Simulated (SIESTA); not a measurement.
## LiRh under changes of volume

One of the cells (13.179 Å³/atom); the others are scaled copies at fixed shape and fractional positions:

```
CELL_PARAMETERS angstrom
2.65230 0.00000 0.00000
-1.32615 2.29696 0.00000
0.00000 0.00000 4.32660
ATOMIC_POSITIONS crystal
Rh 0.66667 0.33333 0.00000
Li 0.00000 0.00000 0.50000
```

The cell comes from a database or a generator and needn't be the stable form of this composition.

| Property | Result |
| --- | --- |
| Program | SIESTA 5.4.2 |
| Functional | vdW-DF-cx |
| Potentials or basis | PseudoDojo 0.4 standard (PBE files) |
| Basis | DZP (energy shift 0.002 Ry; radii capped at 9.5 bohr) |
| Grid cutoff | 800 Ry |
| Energy shift | 0.002 Ry |
| k mesh | 11 × 11 × 6 |
| Occupations | fermi-dirac, width 0.05 eV |
| Spin | no spin polarisation |

| volume (Å³/atom) | energy over the lowest point (meV/atom) | pressure (GPa) |
| --- | --- | --- |
| 12.389 | ? | ? |
| 12.652 | 9.26 | 5.8 |
| 12.916 | 2.25 | 2.9 |
| 13.179 | 0.00 | 0.1 |
| 13.443 | 1.97 | -2.2 |
| 13.707 | 7.30 | -4.0 |
| 13.970 | 15.52 | -5.9 |

**Question.** What does the run at 12.389 Å³/atom give?

**Answer.** Energy over the lowest point 21.13 meV/atom; pressure 8.9 GPa.

Worked out: A Birch-Murnaghan fit of order 3 (a polynomial in V^(-2/3)) to the other rows has its minimum at 13.18 Å³/atom with B0 = V·E''(V) = 124 GPa (rough, since the energies scatter) at fixed shape and positions, which overstates the stiffness. It gives 21.97 meV/atom at 12.389 Å³/atom, against the run's 21.13, and -dE/dV = 9.7 GPa, against 8.9.

Energies are extrapolated to zero smearing.

Caveats: semicore shells carry a single zeta, which can move pressures by several GPa and volumes by a few percent; the potentials were made for another functional, which shifts forces and pressure; the basis of atomic orbitals isn't converged, which shifts pressures, moduli and gaps.

Timing: 7 timed runs behind this (vdW-DF-cx single point; inputs of 2 atoms) took 78 to 89 s of wall time each (median 82 s), on one thread of Arm Neoverse V1. Launch command of the longest: `siesta < LiRh.fdf > LiRh.out 2>&1`. The hosts were shared with other jobs, which can slow a run.
